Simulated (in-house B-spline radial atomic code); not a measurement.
**Rf¹⁰⁺: ionisation energy by several methods**

Wanted: one ionisation energy, Rf¹⁰⁺ to configuration [Rn] 5f7, up the ladder of functionals.

Method: Dirac-Coulomb, several functionals, exact exchange averaged over the configuration; spherical all-electron atom at the radial basis limit. Code: in-house B-spline radial atomic code version 1.

## Step 1: The atom as given

```
element       : rutherfordium (Z = 104)
charge        : +10
electrons     : 94
configuration : [Rn] 5f8
nucleus       : Fermi, rms radius 5.953 fm
```

The outer shells:

[Rn] 5f8
```
[Rn] core
5f [↑↓][↑ ][↑ ][↑ ][↑ ][↑ ][↑ ]
```

The boxes only draw the filling; these runs are spin-restricted and spherical.

## Step 2: B3LYP, a global hybrid

Settings, as recorded:

```ini
Z = 104
electrons = 94.0
configuration = [Rn] 5f8
hamiltonian = dirac
method = b3lyp
spin_polarised = False
nucleus = fermi
rms_radius = 5.953235317554127
mass_number = 267
atomic_mass = 267.121787
speed_of_light = 137.035999084
exact_exchange = averaged over the configuration
```

Command:

```sh
python run_scf.py task.json out
```

One command runs all members of the session, one after another, from task.json.

From the run's result record (rounded, not every field):

```text
status: converged
scf [iteration, energy, orbital gradient]:
  - [1, -38637.0697012, 2.64]
  - [2, -38668.4217698, 0.945]
  - [3, -38681.2582465, 0.233]
  - [4, -38682.0074884, 0.0737]
  - [5, -38682.065867, 0.0252]
  - [6, -38682.0751409, 0.00697]
  - [7, -38682.07613, 0.000606]
  - [8, -38682.0761331, 3.53e-05]
  - [9, -38682.0761331, 1.1e-06]
  - [10, -38682.0761331, 6.28e-08]
energy [hartree]: {"total": -38682.0761331, "kinetic": 51318.0174959, "nuclear": -102908.910109, "coulomb": 13504.2369451, "exact_exchange": -115.273609102, "xc": -480.146855968}
breit [hartree]: {"gaunt": 66.49757, "retardation": -6.879054, "frequency_dependence": -1.804317}
qed [hartree]: {"self_energy": 59.36794, "uehling": -18.28009, "wichmann_kroll": 1.097962}
recoil [hartree]: 0.04167791
total_with_corrections [hartree]: -38582.0344465
orbitals [hartree, bohr; first row names the columns]:
  - ["name", "occ", "eps", "<r>", "<r^2>", "<1/r>", "r_max", "density_at_nucleus", "small_component", "breit_shift", "self_energy", "hyperfine_A/g_I (MHz)"]
  - ["1s1/2", 2.0, -5787.7434, 0.011247, 0.00018142, 155.78, 0.0063571, 5614000.0, 0.17068, 29.204, 21.702, 870250000.0]
  - ["2s1/2", 2.0, -1142.5566, 0.046253, 0.0026127, 40.673, 0.039775, 1093200.0, 0.041335, 4.2401, 3.9595, 155150000.0]
  - ["2p1/2", 2.0, -1108.5646, 0.036633, 0.0017369, 40.846, 0.027134, 178220.0, 0.041709, 6.7693, 0.84357, 56358000.0]
  - ["2p3/2", 4.0, -844.24096, 0.048639, 0.0028885, 26.308, 0.037771, "-", 0.033157, 3.8631, 0.50842, 2432800.0]
  - ["3s1/2", 2.0, -305.10304, 0.12139, 0.017047, 14.525, 0.11332, 267180.0, 0.014428, 1.0529, 0.94193, 37384000.0]
  - ["3p1/2", 2.0, -289.05792, 0.11302, 0.015067, 14.478, 0.10388, 49149.0, 0.014444, 1.5711, 0.23895, 14174000.0]
  - ["3p3/2", 4.0, -226.13669, 0.13442, 0.021052, 10.612, 0.12466, "-", 0.011914, 0.92505, 0.15035, 612610.0]
  - ["3d3/2", 4.0, -201.06521, 0.11508, 0.015554, 10.511, 0.094886, "-", 0.011804, 0.8354, 0.0033038, 326280.0]
  - ["3d5/2", 6.0, -189.3934, 0.12113, 0.017105, 9.8463, 0.10017, "-", 0.011229, 0.64822, 0.026563, 117220.0]
  - ["4s1/2", 2.0, -88.439237, 0.26115, 0.0772, 6.222, 0.25095, 76223.0, 0.0054853, 0.31253, 0.26673, 10627000.0]
  - ["4p1/2", 2.0, -80.832902, 0.25745, 0.07567, 6.1242, 0.24569, 14098.0, 0.0053958, 0.44323, 0.065932, 3982500.0]
  - ["4p3/2", 4.0, -63.395164, 0.29736, 0.10049, 4.8092, 0.28434, "-", 0.0044327, 0.25259, 0.041434, 171470.0]
  - ["4d3/2", 4.0, -51.462637, 0.29001, 0.096879, 4.6381, 0.27063, "-", 0.004208, 0.21047, 0.0018407, 85763.0]
  - ["4d5/2", 6.0, -48.441062, 0.30118, 0.10425, 4.4027, 0.28109, "-", 0.0039918, 0.16123, 0.0075898, 30626.0]
  - ["5s1/2", 2.0, -26.141293, 0.5241, 0.3072, 2.8532, 0.5058, 21786.0, 0.0019751, 0.092234, 0.076076, 3034300.0]
  - ["5p1/2", 2.0, -22.875993, 0.53649, 0.32329, 2.7472, 0.51367, 3885.9, 0.0018732, 0.12258, 0.017993, 1091600.0]
  - ["5p3/2", 4.0, -18.123183, 0.61528, 0.42454, 2.2489, 0.58767, "-", 0.0015103, 0.067611, 0.011161, 46379.0]
  - ["4f5/2", 6.0, -32.734395, 0.28213, 0.092211, 4.1734, 0.23267, "-", 0.0036422, 0.11555, -0.0014771, 16361.0]
  - ["4f7/2", 8.0, -31.876806, 0.2874, 0.095531, 4.0853, 0.23713, "-", 0.0035528, 0.092598, 0.0012312, 8572.9]
  - ["5d3/2", 4.0, -13.288563, 0.65904, 0.4915, 2.0477, 0.61462, "-", 0.001295, 0.049044, 0.00049273, 20468.0]
  - ["5d5/2", 6.0, -12.568852, 0.68346, 0.52824, 1.9555, 0.63659, "-", 0.0012181, 0.037025, 0.0018317, 7247.0]
  - ["6s1/2", 2.0, -8.7203327, 1.0561, 1.2379, 1.3094, 1.0073, 5538.7, 0.00060799, 0.023766, 0.01933, 771200.0]
  - ["6p1/2", 2.0, -7.5287399, 1.1207, 1.3966, 1.2219, 1.0603, 924.15, 0.00054356, 0.028997, 0.004268, 259230.0]
  - ["6p3/2", 4.0, -6.4048533, 1.281, 1.8207, 1.0292, 1.2156, "-", 0.00042955, 0.015644, 0.0026041, 10833.0]
  - ["5f5/2", 3.4286, -6.9895162, 0.80971, 0.75664, 1.5962, 0.70556, "-", 0.00085203, 0.0183, -0.00024522, 2771.4]
  - ["5f7/2", 4.5714, -6.8485111, 0.82434, 0.78391, 1.5637, 0.71778, "-", 0.00082525, 0.014081, 0.00021043, 1440.7]
sum_r [bohr^k]: {"-1": 989.9355, "1": 39.10357, "2": 30.19612}
density_at_nucleus [bohr^-3]: 14648400.0
radius_at_0.001 [bohr]: 2.563
radius_enclosing_fraction [bohr]: {"0.5": 0.2845, "0.9": 0.9707, "0.99": 1.67}
slater [hartree]:
  F0(6p1/2,6p1/2): 0.80064
  F0(6p1/2,6p3/2): 0.74312
  G2(6p1/2,6p3/2): 0.37024
  F0(6p1/2,5f5/2): 0.90088
  G2(6p1/2,5f5/2): 0.24544
  F0(6p1/2,5f7/2): 0.89638
  G4(6p1/2,5f7/2): 0.19588
  F0(6p3/2,6p3/2): 0.70048
  F2(6p3/2,6p3/2): 0.38747
  F0(6p3/2,5f5/2): 0.81381
  F2(6p3/2,5f5/2): 0.33517
  G2(6p3/2,5f5/2): 0.15229
  G4(6p3/2,5f5/2): 0.1253
  F0(6p3/2,5f7/2): 0.81057
  F2(6p3/2,5f7/2): 0.33899
  G2(6p3/2,5f7/2): 0.15974
  G4(6p3/2,5f7/2): 0.13035
  F0(5f5/2,5f5/2): 1.1118
  F2(5f5/2,5f5/2): 0.57157
  F4(5f5/2,5f5/2): 0.3824
  F0(5f5/2,5f7/2): 1.1018
  F2(5f5/2,5f7/2): 0.56653
  F4(5f5/2,5f7/2): 0.37897
  G2(5f5/2,5f7/2): 0.56522
  G4(5f5/2,5f7/2): 0.37823
  G6(5f5/2,5f7/2): 0.28149
  F0(5f7/2,5f7/2): 1.0921
  F2(5f7/2,5f7/2): 0.562
  F4(5f7/2,5f7/2): 0.37599
  F6(5f7/2,5f7/2): 0.2798
ionisation_energy [hartree]: 7.25160632
ionisation_energy_with_corrections [hartree]: 7.26002187
```

Run time: 3 s. Hardware: 1 thread, shared host.

The run also solves the next ion with the same method; the record keeps the difference, ionisation_energy. radius_at_0.001 is where the density falls to 0.001 electrons per bohr³.

Radial density 4πr²n(r) and radial functions P(r) = rR(r):

```csv
r (bohr),4πr²n,6p3/2,5f7/2
0.00132,62.46,0.0041,0.0000
0.00202,94.59,0.0087,0.0000
0.00311,132.8,0.0183,0.0000
0.00476,165.1,0.0367,0.0000
0.00731,175.3,0.0704,0.0001
0.0112,159.2,0.1243,0.0005
0.0172,152.8,0.1922,0.0022
0.0264,190.6,0.2317,0.0094
0.0405,201.9,0.1510,0.0366
0.0621,170.1,-0.1057,0.1211
0.0953,206.7,-0.3139,0.3197
0.146,151.6,-0.0225,0.6002
0.224,155.8,0.4301,0.6399
0.344,95.50,-0.0711,0.0060
0.528,58.02,-0.6109,-0.9538
0.809,35.41,0.3665,-1.1909
1.24,13.63,1.0901,-0.6447
1.91,1.500,0.5019,-0.1442
2.92,0.01409,0.0550,-0.0097
4.48,2.526e-06,0.0008,-0.0001
```

On the record's full grid the radial density has clear maxima near r = 0.0073, 0.033, 0.095, 0.22 bohr.

## Step 3: B97-1, a global hybrid

Settings: those of step 2 with these lines changed.

```diff
@@ -4,3 +4,3 @@
 hamiltonian = dirac
-method = b3lyp
+method = b97_1
 spin_polarised = False
```

Results of the run:

```text
status: converged
iterations: 9
energy [hartree]: {"total": -38681.2931295, "kinetic": 51316.523084, "nuclear": -102907.944208, "coulomb": 13504.7439688, "exact_exchange": -121.036656253, "xc": -473.579317934}
breit [hartree]: {"gaunt": 66.49013, "retardation": -6.877876, "frequency_dependence": -1.803964}
qed [hartree]: {"self_energy": 59.3742, "uehling": -18.28298, "wichmann_kroll": 1.098028}
recoil [hartree]: 0.04168132
total_with_corrections [hartree]: -38581.2539151
orbitals [hartree, bohr; first row names the columns]:
  - ["name", "occ", "eps", "<r>"]
  - ["1s1/2", 2.0, -5787.7273, 0.011247]
  - ["2s1/2", 2.0, -1142.674, 0.046254]
  - ["2p1/2", 2.0, -1108.534, 0.036638]
  - ["2p3/2", 4.0, -844.29649, 0.048642]
  - ["3s1/2", 2.0, -305.18015, 0.1214]
  - ["3p1/2", 2.0, -289.09848, 0.11303]
  - ["3p3/2", 4.0, -226.19657, 0.13443]
  - ["3d3/2", 4.0, -201.1211, 0.11509]
  - ["3d5/2", 6.0, -189.45127, 0.12114]
  - ["4s1/2", 2.0, -88.466168, 0.26117]
  - ["4p1/2", 2.0, -80.852797, 0.25747]
  - ["4p3/2", 4.0, -63.414096, 0.29741]
  - ["4d3/2", 4.0, -51.482954, 0.29003]
  - ["4d5/2", 6.0, -48.460679, 0.30121]
  - ["5s1/2", 2.0, -26.160595, 0.52406]
  - ["5p1/2", 2.0, -22.89191, 0.53648]
  - ["5p3/2", 4.0, -18.134241, 0.61539]
  - ["4f5/2", 6.0, -32.755955, 0.28211]
  - ["4f7/2", 8.0, -31.897937, 0.28738]
  - ["5d3/2", 4.0, -13.298494, 0.65917]
  - ["5d5/2", 6.0, -12.578166, 0.68364]
  - ["6s1/2", 2.0, -8.7324892, 1.0553]
  - ["6p1/2", 2.0, -7.5370464, 1.1193]
  - ["6p3/2", 4.0, -6.4064654, 1.2782]
  - ["5f5/2", 3.4286, -6.998251, 0.80951]
  - ["5f7/2", 4.5714, -6.857208, 0.82411]
sum_r [bohr^k]: {"-1": 989.9265, "1": 39.08879, "2": 30.15068}
ionisation_energy [hartree]: 7.25529259
ionisation_energy_with_corrections [hartree]: 7.26368016
```

Wall time 3.6 s (1 thread, shared host).

## Step 4: HSE06, a range-separated hybrid

Settings: those of step 3 with these lines changed.

```diff
@@ -4,3 +4,3 @@
 hamiltonian = dirac
-method = b97_1
+method = hse06
 spin_polarised = False
```

Results of the run:

```text
status: converged
iterations: 10
energy [hartree]: {"total": -38680.4344196, "kinetic": 51315.1453789, "nuclear": -102905.816534, "coulomb": 13503.965599, "exact_exchange": -142.694166651, "xc": -451.034696466}
breit [hartree]: {"gaunt": 66.48859, "retardation": -6.877188, "frequency_dependence": -1.805077}
qed [hartree]: {"self_energy": 59.37205, "uehling": -18.28173, "wichmann_kroll": 1.098046}
recoil [hartree]: 0.04168801
total_with_corrections [hartree]: -38580.3980334
orbitals [hartree, bohr; first row names the columns]:
  - ["name", "occ", "eps", "<r>"]
  - ["1s1/2", 2.0, -5789.5341, 0.011246]
  - ["2s1/2", 2.0, -1143.2469, 0.046251]
  - ["2p1/2", 2.0, -1108.9851, 0.036638]
  - ["2p3/2", 4.0, -844.68519, 0.048642]
  - ["3s1/2", 2.0, -305.47198, 0.12138]
  - ["3p1/2", 2.0, -289.34141, 0.11303]
  - ["3p3/2", 4.0, -226.3985, 0.13441]
  - ["3d3/2", 4.0, -201.27132, 0.1151]
  - ["3d5/2", 6.0, -189.6019, 0.12115]
  - ["4s1/2", 2.0, -88.648881, 0.26111]
  - ["4p1/2", 2.0, -81.004487, 0.25746]
  - ["4p3/2", 4.0, -63.553789, 0.29722]
  - ["4d3/2", 4.0, -51.582166, 0.28993]
  - ["4d5/2", 6.0, -48.557306, 0.30107]
  - ["5s1/2", 2.0, -26.21022, 0.5245]
  - ["5p1/2", 2.0, -22.928484, 0.53701]
  - ["5p3/2", 4.0, -18.189137, 0.61537]
  - ["4f5/2", 6.0, -32.806678, 0.28209]
  - ["4f7/2", 8.0, -31.948853, 0.28735]
  - ["5d3/2", 4.0, -13.326922, 0.65925]
  - ["5d5/2", 6.0, -12.608149, 0.68352]
  - ["6s1/2", 2.0, -8.7322109, 1.0564]
  - ["6p1/2", 2.0, -7.5290124, 1.1206]
  - ["6p3/2", 4.0, -6.4031655, 1.2795]
  - ["5f5/2", 3.4286, -7.0035514, 0.80922]
  - ["5f7/2", 4.5714, -6.8628939, 0.82375]
sum_r [bohr^k]: {"-1": 989.9058, "1": 39.09489, "2": 30.16764}
ionisation_energy [hartree]: 7.25432665
ionisation_energy_with_corrections [hartree]: 7.26276874
```

Run time: 6.1 s. Hardware: 1 thread, shared host.

## Step 5: ωB97X, a range-separated hybrid

Settings: those of step 4 with these lines changed.

```diff
@@ -4,3 +4,3 @@
 hamiltonian = dirac
-method = hse06
+method = wb97x
 spin_polarised = False
```

Results of the run:

```text
status: converged
iterations: 10
energy [hartree]: {"total": -38683.8773526, "kinetic": 51325.3758003, "nuclear": -102917.93845, "coulomb": 13505.5421041, "exact_exchange": -103.688345581, "xc": -493.168461018}
breit [hartree]: {"gaunt": 66.50095, "retardation": -6.878784, "frequency_dependence": -1.803395}
qed [hartree]: {"self_energy": 59.39178, "uehling": -18.29044, "wichmann_kroll": 1.09832}
recoil [hartree]: 0.04167844
total_with_corrections [hartree]: -38583.817249
orbitals [hartree, bohr; first row names the columns]:
  - ["name", "occ", "eps", "<r>"]
  - ["1s1/2", 2.0, -5786.5391, 0.011247]
  - ["2s1/2", 2.0, -1142.1001, 0.046252]
  - ["2p1/2", 2.0, -1108.1149, 0.036632]
  - ["2p3/2", 4.0, -843.83735, 0.048639]
  - ["3s1/2", 2.0, -304.93521, 0.12139]
  - ["3p1/2", 2.0, -288.89971, 0.11302]
  - ["3p3/2", 4.0, -226.0135, 0.13442]
  - ["3d3/2", 4.0, -200.98174, 0.11508]
  - ["3d5/2", 6.0, -189.31317, 0.12113]
  - ["4s1/2", 2.0, -88.407679, 0.26113]
  - ["4p1/2", 2.0, -80.810639, 0.25744]
  - ["4p3/2", 4.0, -63.386902, 0.29737]
  - ["4d3/2", 4.0, -51.480589, 0.29001]
  - ["4d5/2", 6.0, -48.461511, 0.30119]
  - ["5s1/2", 2.0, -26.200514, 0.52419]
  - ["5p1/2", 2.0, -22.944976, 0.53661]
  - ["5p3/2", 4.0, -18.203959, 0.61543]
  - ["4f5/2", 6.0, -32.792661, 0.2821]
  - ["4f7/2", 8.0, -31.935109, 0.28737]
  - ["5d3/2", 4.0, -13.388212, 0.65913]
  - ["5d5/2", 6.0, -12.670405, 0.68348]
  - ["6s1/2", 2.0, -8.8288776, 1.0561]
  - ["6p1/2", 2.0, -7.6331266, 1.1191]
  - ["6p3/2", 4.0, -6.5045279, 1.2761]
  - ["5f5/2", 3.4286, -7.1021947, 0.80892]
  - ["5f7/2", 4.5714, -6.9610576, 0.82343]
sum_r [bohr^k]: {"-1": 990.0234, "1": 39.07521, "2": 30.11056}
ionisation_energy [hartree]: 7.25103413
ionisation_energy_with_corrections [hartree]: 7.25943003
```

Run time: 6.8 s. Hardware: 1 thread, shared host.

## Step 6: Results

| method | rung | total energy (hartree) | ΔSCF (eV) | with Breit, QED, recoil (eV) | −ε highest (eV) | corrected ΔSCF less tabulated (eV) |
| --- | --- | --- | --- | --- | --- | --- |
| B3LYP | global hybrid | -38682.0761 | 197.33 | 197.56 | 174.28 (6p3/2) | +4.56 |
| B97-1 | global hybrid | -38681.2931 | 197.43 | 197.65 | 174.33 (6p3/2) | +4.65 |
| HSE06 | range-separated hybrid | -38680.4344 | 197.40 | 197.63 | 174.24 (6p3/2) | +4.63 |
| ωB97X | range-separated hybrid | -38683.8774 | 197.31 | 197.54 | 177.00 (6p3/2) | +4.54 |

The tabulated ionisation energy is 193 ± 2.4 eV (tabulated theoretical; NIST Atomic Spectra Database). ωB97X comes nearest (+4.54 eV) and B97-1 is farthest (+4.65 eV, 2.4 %). All methods miss on the same side by much the same amount, which points to something that they share. Open shells are averaged (over orientations, and over spins where the run is restricted), while tables refer to the lowest levels. ΔSCF removes a 5f electron, which is never the highest level here, so the two columns refer to different electrons.

Cost against accuracy (CPU time on one thread of a shared host; * marks runs that also wrote radial tables):

| method | CPU time | miss (eV) |
| --- | --- | --- |
| B3LYP* | 3 s | +4.56 |
| B97-1* | 3.6 s | +4.65 |
| HSE06 | 6.1 s | +4.63 |
| ωB97X | 6.8 s | +4.54 |
